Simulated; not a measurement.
**C₆H₁₈FGeN₃: a spread of methods and bases**

How do the results and run time of C₆H₁₈FGeN₃ respond when the settings are drawn wide?

Method: the settings change from run to run; program: unnamed code, Gaussian basis.

## Step 1: The relaxed structure

An earlier PBE0-D4 in a triple-zeta def2 set relaxation fixed the geometry.

SMILES `C[N](C)[Ge]([F])([N](C)C)[N](C)C`, 29 atoms, charge 0, spin multiplicity 1.

Atoms are counted from 1 here; the program's logs count them from 0.

Bond lengths: C1–N2 1.443 Å, C1–H12 1.102 Å, C1–H13 1.098 Å, C1–H14 1.093 Å, N2–C3 1.443 Å, N2–Ge4 1.820 Å, C3–H15 1.102 Å, C3–H16 1.097 Å, C3–H17 1.090 Å, Ge4–F5 1.748 Å, Ge4–N6 1.801 Å, Ge4–N9 1.820 Å, N6–C7 1.442 Å, N6–C8 1.442 Å, C7–H18 1.098 Å, C7–H19 1.091 Å, C7–H20 1.100 Å, C8–H21 1.091 Å and more. Angles: N2–C1–H12 113.0°, N2–C1–H13 110.3°, N2–C1–H14 110.6°, H12–C1–H13 107.3°, H12–C1–H14 107.9°, H13–C1–H14 107.6°, C1–N2–C3 113.6°, C1–N2–Ge4 118.4°, C3–N2–Ge4 120.0°, N2–C3–H15 112.8°, N2–C3–H16 110.0°, N2–C3–H17 110.4°, H15–C3–H16 107.3°, H15–C3–H17 108.3°, H16–C3–H17 107.8°, N2–Ge4–F5 102.9°, N2–Ge4–N6 107.3°, N2–Ge4–N9 121.9° and more.

## Step 2: PBEsol/def2-TZVPD

This run has high accuracy, the search for lower states set to off.

Input file in.yaml:

```yaml
crystal:
  periodic: [false, false, false]
  atoms:
    - {symbol: C, position_ang: [-1.502704, 0.636524, 1.772661]}
    - {symbol: N, position_ang: [-0.068283, 0.532391, 1.656505]}
    - {symbol: C, position_ang: [0.579969, 0.103386, 2.872591]}
    - {symbol: Ge, position_ang: [0.638970, 0.085380, 0.040305]}
    - {symbol: F, position_ang: [2.358061, 0.077891, 0.356183]}
    - {symbol: N, position_ang: [0.090375, 1.325394, -1.145205]}
    - {symbol: C, position_ang: [-0.073598, 2.705973, -0.762356]}
    - {symbol: C, position_ang: [0.240736, 1.122719, -2.564951]}
    - {symbol: N, position_ang: [0.358327, -1.546926, -0.714269]}
    - {symbol: C, position_ang: [-0.986182, -1.900375, -1.100647]}
    - {symbol: C, position_ang: [1.159421, -2.677858, -0.311475]}
    - {symbol: H, position_ang: [-1.981288, -0.314191, 2.056627]}
    - {symbol: H, position_ang: [-1.769164, 1.376700, 2.537985]}
    - {symbol: H, position_ang: [-1.942319, 0.965737, 0.828163]}
    - {symbol: H, position_ang: [0.222829, -0.877578, 3.224228]}
    - {symbol: H, position_ang: [0.388110, 0.826957, 3.674875]}
    - {symbol: H, position_ang: [1.658805, 0.043958, 2.727739]}
    - {symbol: H, position_ang: [-0.995742, 3.120419, -1.190899]}
    - {symbol: H, position_ang: [-0.131459, 2.795423, 0.323165]}
    - {symbol: H, position_ang: [0.762049, 3.329872, -1.110758]}
    - {symbol: H, position_ang: [0.410509, 0.067495, -2.782565]}
    - {symbol: H, position_ang: [-0.662962, 1.443001, -3.100222]}
    - {symbol: H, position_ang: [1.086548, 1.694418, -2.973275]}
    - {symbol: H, position_ang: [-1.547417, -1.011511, -1.398553]}
    - {symbol: H, position_ang: [-1.547057, -2.402020, -0.296112]}
    - {symbol: H, position_ang: [-0.967499, -2.583435, -1.959499]}
    - {symbol: H, position_ang: [1.254710, -3.385180, -1.144916]}
    - {symbol: H, position_ang: [0.724701, -3.229031, 0.537445]}
    - {symbol: H, position_ang: [2.162051, -2.353534, -0.032469]}
basis:
  gaussian: {orbitals: def2-TZVPD}
hamiltonian: {xc: {name: PBEsol}}
accuracy: high
scf: {lower_state_search: off}
```

Started as:

```bash
dft run in.yaml --threads 11 --pin off --events-out ev --progress --plain --max-ram 166912MiB --backend cuda --devices 0, --max-vram 75GiB
```

The log of the run:

```text
Functional definition: PBEsol
  name "PBEsol"
  cite "Perdew et al., Phys. Rev. Lett. 100, 136406 (2008) doi:10.1103/PhysRevLett.100.136406"
  cite "Perdew, Burke & Ernzerhof, Phys. Rev. Lett. 77, 3865 (1996) doi:10.1103/PhysRevLett.77.3865"
  parent pbesol
  exchange = pbesol_x
  correlation = pbesol_c
these checks for a lower state are left out or cut short: stability, starts, cluster_reference, orbital_swaps, neighbouring_geometries, increment
9789 factors; integrals over basis functions are off by at most 6.5e-8 eV
mean field evaluation 1: about -70069.2489 eV, gradient 1.3e2 eV
mean field evaluation 2: about -69934.5576 eV, gradient 2.6e2 eV
mean field evaluation 4: about -70106.9047 eV, gradient 2.4e1 eV
mean field evaluation 8: about -70107.7438 eV, gradient 6.3e-1 eV
mean field evaluation 16: about -70107.7449 eV, gradient 5.5e-4 eV
mean field -70107.74492251 eV, -2576.4121051658 hartree, gradient 4.7e-8 eV, S^2 0.000000; 0 other end points of the search recorded, 0 dependent functions left out
reference -70107.74492991 eV, -2576.4121054378 hartree; 58, 58 occupied and 531, 531 virtual orbitals, 9789 factors
Total energy: -70107.74492991 eV, -2576.4121054378 hartree
Checks for a lower state left out: stability, starts, cluster_reference, orbital_swaps, neighbouring_geometries, increment
```

It took 9.5 s on 1 × H100 with 11 threads of AMD EPYC 7R13, shared host; peak host memory 2.5 GiB.

## Step 3: HSE06/STO-3G

This run has density fitting with def2-universal-jkfit, D3(BJ) with three-body dispersion, the search for lower states set to full.

Changes to in.yaml since step 2:

```diff
@@ -33,5 +33,5 @@
 basis:
-  gaussian: {orbitals: def2-TZVPD}
-hamiltonian: {xc: {name: PBEsol}}
-accuracy: high
-scf: {lower_state_search: off}
+  gaussian: {orbitals: STO-3G, fitting: {mean_field: def2-universal-jkfit}}
+hamiltonian: {xc: {name: HSE06}, dispersion: d3bjatm}
+scf: {lower_state_search: full}
+output: {forces: true}
```

Started as:

```bash
dft run in.yaml --threads 11 --pin off --events-out ev --progress --plain --max-ram 166912MiB --backend cpu
```

The log of the run, shortened:

```text
Functional definition: HSE06
  name "HSE06"
  cite "Heyd, Scuseria & Ernzerhof, J. Chem. Phys. 118, 8207 (2003) doi:10.1063/1.1564060"
  cite "Krukau, Vydrov, Izmaylov & Scuseria, J. Chem. Phys. 125, 224106 (2006) doi:10.1063/1.2404663"
  cite "Heyd & Scuseria, J. Chem. Phys. 120, 7274 (2004) doi:10.1063/1.1668634"
  cite "Ernzerhof & Perdew, J. Chem. Phys. 109, 3313 (1998) doi:10.1063/1.476928"
  cite "Perdew, Burke & Ernzerhof, Phys. Rev. Lett. 77, 3865 (1996) doi:10.1103/PhysRevLett.77.3865"
  parent pbe
[...]
  # The whole range is PBE's own exchange, as in plane waves. The composition of these papers is wPBEh.
[...]
1348 factors; integrals over basis functions are off by at most 1.6e-2 eV
1348 factors; integrals over basis functions are off by at most 1.8e-7 eV
[...]
Atom 19 at     0.762049     3.329872    -1.110758 Å, force     0.234968     0.332248    -0.093507 eV/Å
Atom 20 at     0.410509     0.067495    -2.782565 Å, force     0.045616    -0.419627    -0.043904 eV/Å
Atom 21 at    -0.662962     1.443001    -3.100222 Å, force    -0.234105     0.097730    -0.290572 eV/Å
Atom 22 at     1.086548     1.694418    -2.973275 Å, force     0.265064     0.178532    -0.267547 eV/Å
Atom 23 at    -1.547417    -1.011511    -1.398553 Å, force    -0.150297     0.307896    -0.075819 eV/Å
Atom 24 at    -1.547057    -2.402020    -0.296112 Å, force    -0.274984    -0.176483     0.193101 eV/Å
Atom 25 at    -0.967499    -2.583435    -1.959499 Å, force    -0.095046    -0.265821    -0.243308 eV/Å
Atom 26 at     1.254710    -3.385180    -1.144916 Å, force     0.061178    -0.302327    -0.198945 eV/Å
Atom 27 at     0.724701    -3.229031     0.537445 Å, force    -0.031286    -0.256471     0.281533 eV/Å
Atom 28 at     2.162051    -2.353534    -0.032469 Å, force     0.414089     0.220586     0.147545 eV/Å
Dipole moment:    -0.181454    -0.086886     0.043274 e Å
```

Wall time 1.6 s (11 threads of AMD EPYC 7R13, shared host); peak memory 0.57 GiB.

Largest force 3.598 eV/Å, dipole 0.99 D.

## Step 4: BHLYP/STO-3G

Options: D3(BJ) dispersion.

Changes to in.yaml since step 3:

```diff
@@ -33,5 +33,4 @@
 basis:
-  gaussian: {orbitals: STO-3G, fitting: {mean_field: def2-universal-jkfit}}
-hamiltonian: {xc: {name: HSE06}, dispersion: d3bjatm}
-scf: {lower_state_search: full}
+  gaussian: {orbitals: STO-3G}
+hamiltonian: {xc: {name: BHLYP}, dispersion: d3bj}
 output: {forces: true}
```

Same command.

The log of the run, shortened:

```text
Functional definition: BHLYP
  name "BHLYP"
  cite "Becke, J. Chem. Phys. 98, 1372 (1993) doi:10.1063/1.464304"
  cite "Becke, Phys. Rev. A 38, 3098 (1988) doi:10.1103/PhysRevA.38.3098"
  cite "Lee, Yang & Parr, Phys. Rev. B 37, 785 (1988) doi:10.1103/PhysRevB.37.785"
[...]
1165 factors; integrals over basis functions are off by at most 4.2e-5 eV
[...]
mean field -69390.81295823 eV, -2550.0653414326 hartree, gradient 7.2e-6 eV, S^2 0.000000; 0 other end points of the search recorded, 0 dependent functions left out
[...]
reference -69390.81315829 eV, -2550.0653487848 hartree; 58, 58 occupied and 28, 28 virtual orbitals, 1165 factors
Total energy: -69391.89428848 eV, -2550.1050795862 hartree
Atom 0 at    -1.502704     0.636524     1.772661 Å, force    -1.173139     0.120189     0.402383 eV/Å
[...]
Atom 19 at     0.762049     3.329872    -1.110758 Å, force     0.030123     0.145316    -0.001871 eV/Å
Atom 20 at     0.410509     0.067495    -2.782565 Å, force     0.001913    -0.177570    -0.004366 eV/Å
Atom 21 at    -0.662962     1.443001    -3.100222 Å, force    -0.009988     0.009736    -0.141044 eV/Å
Atom 22 at     1.086548     1.694418    -2.973275 Å, force     0.053197     0.027431    -0.135040 eV/Å
Atom 23 at    -1.547417    -1.011511    -1.398553 Å, force    -0.020990     0.108395    -0.009320 eV/Å
Atom 24 at    -1.547057    -2.402020    -0.296112 Å, force    -0.094591    -0.025314     0.002789 eV/Å
Atom 25 at    -0.967499    -2.583435    -1.959499 Å, force    -0.093961    -0.082336    -0.026570 eV/Å
Atom 26 at     1.254710    -3.385180    -1.144916 Å, force     0.037397    -0.115012     0.007918 eV/Å
Atom 27 at     0.724701    -3.229031     0.537445 Å, force     0.062319    -0.074472     0.060341 eV/Å
Atom 28 at     2.162051    -2.353534    -0.032469 Å, force     0.184863     0.140890     0.084781 eV/Å
Dipole moment:    -0.207795    -0.098616     0.048696 e Å
```

Run time: 1.5 s. Hardware: 11 threads of AMD EPYC 7R13, shared host; peak memory 0.34 GiB.

Largest force 3.669 eV/Å, dipole 1.13 D.

## Step 5: HSE06/aug-pcseg-2

This run has charge +1, multiplicity 2, restricted open-shell orbitals.

Changes to in.yaml since step 4:

```diff
@@ -33,4 +33,5 @@
 basis:
-  gaussian: {orbitals: STO-3G}
-hamiltonian: {xc: {name: BHLYP}, dispersion: d3bj}
-output: {forces: true}
+  gaussian: {orbitals: aug-pcseg-2}
+total_charge: 1
+magnetization: {spin_polarized: false, initial_magnetization: 1}
+hamiltonian: {xc: {name: HSE06}}
```

Started as:

```bash
dft run in.yaml --threads 11 --pin off --events-out ev --progress --plain --max-ram 166912MiB --backend cuda --devices 0, --max-vram 75GiB
```

The log of the run, shortened:

```text
Functional definition: HSE06
  name "HSE06"
  cite "Heyd, Scuseria & Ernzerhof, J. Chem. Phys. 118, 8207 (2003) doi:10.1063/1.1564060"
  cite "Krukau, Vydrov, Izmaylov & Scuseria, J. Chem. Phys. 125, 224106 (2006) doi:10.1063/1.2404663"
  cite "Heyd & Scuseria, J. Chem. Phys. 120, 7274 (2004) doi:10.1063/1.1668634"
  cite "Ernzerhof & Perdew, J. Chem. Phys. 109, 3313 (1998) doi:10.1063/1.476928"
  cite "Perdew, Burke & Ernzerhof, Phys. Rev. Lett. 77, 3865 (1996) doi:10.1103/PhysRevLett.77.3865"
  parent pbe
[...]
  # The whole range is PBE's own exchange, as in plane waves. The composition of these papers is wPBEh.
[...]
3554 factors; their error is unknown
309 factors; integrals over basis functions are off by at most 7.8e-7 eV
[...]
mean field -70197.47532521 eV, -2579.7096366439 hartree, gradient 1.0e-5 eV, S^2 0.750000; 11 other end points of the search recorded, 1 dependent functions left out
reference -70197.47541579 eV, -2579.7096399726 hartree; 58, 57 occupied and 874, 875 virtual orbitals, 3554 factors
Total energy: -70197.47541579 eV, -2579.7096399726 hartree
```

Wall time 25 s (1 × H100 with 11 threads of AMD EPYC 7R13, shared host); peak host memory 2 GiB.

## Step 6: PBE0-DH/STO-3G

Set apart from the defaults: density fitting with def2-universal-jkfit, finite nuclei.

Changes to in.yaml since step 5:

```diff
@@ -33,5 +33,3 @@
 basis:
-  gaussian: {orbitals: aug-pcseg-2}
-total_charge: 1
-magnetization: {spin_polarized: false, initial_magnetization: 1}
-hamiltonian: {xc: {name: HSE06}}
+  gaussian: {orbitals: STO-3G, fitting: {mean_field: def2-universal-jkfit}, nuclear_model: gaussian}
+hamiltonian: {xc: {name: PBE0-DH}}
```

Started as:

```bash
dft run in.yaml --threads 11 --pin off --events-out ev --progress --plain --max-ram 166912MiB --backend cpu
```

The log of the run, shortened:

```text
Functional definition: PBE0-DH
  name "PBE0-DH"
  cite "Brémond & Adamo, J. Chem. Phys. 135, 024106 (2011) doi:10.1063/1.3604569"
  cite "Perdew, Burke & Ernzerhof, Phys. Rev. Lett. 77, 3865 (1996) doi:10.1103/PhysRevLett.77.3865"
[...]
1348 factors; integrals over basis functions are off by at most 1.6e-2 eV
[...]
mean field -69369.09721750 eV, -2549.2673026804 hartree, gradient 2.6e-6 eV, S^2 0.000000; 0 other end points of the search recorded, 0 dependent functions left out
19 core orbitals not correlated: weight in the atoms' cores, before any rotation towards them, 1.000 or more for the frozen orbitals, at most 0.000 for the correlated occupied ones
reference -69369.09723626 eV, -2549.2673033696 hartree; 39, 39 occupied and 28, 28 virtual orbitals, 1348 factors
second order -17.67211911 eV of doubles, -0.00000000 eV of singles
Total energy: -69371.30625115 eV, -2549.3484831695 hartree
```

Run time: 1.4 s. Hardware: 11 threads of AMD EPYC 7R13, shared host; peak memory 0.35 GiB.

(Part 1 of 2 ends here.)
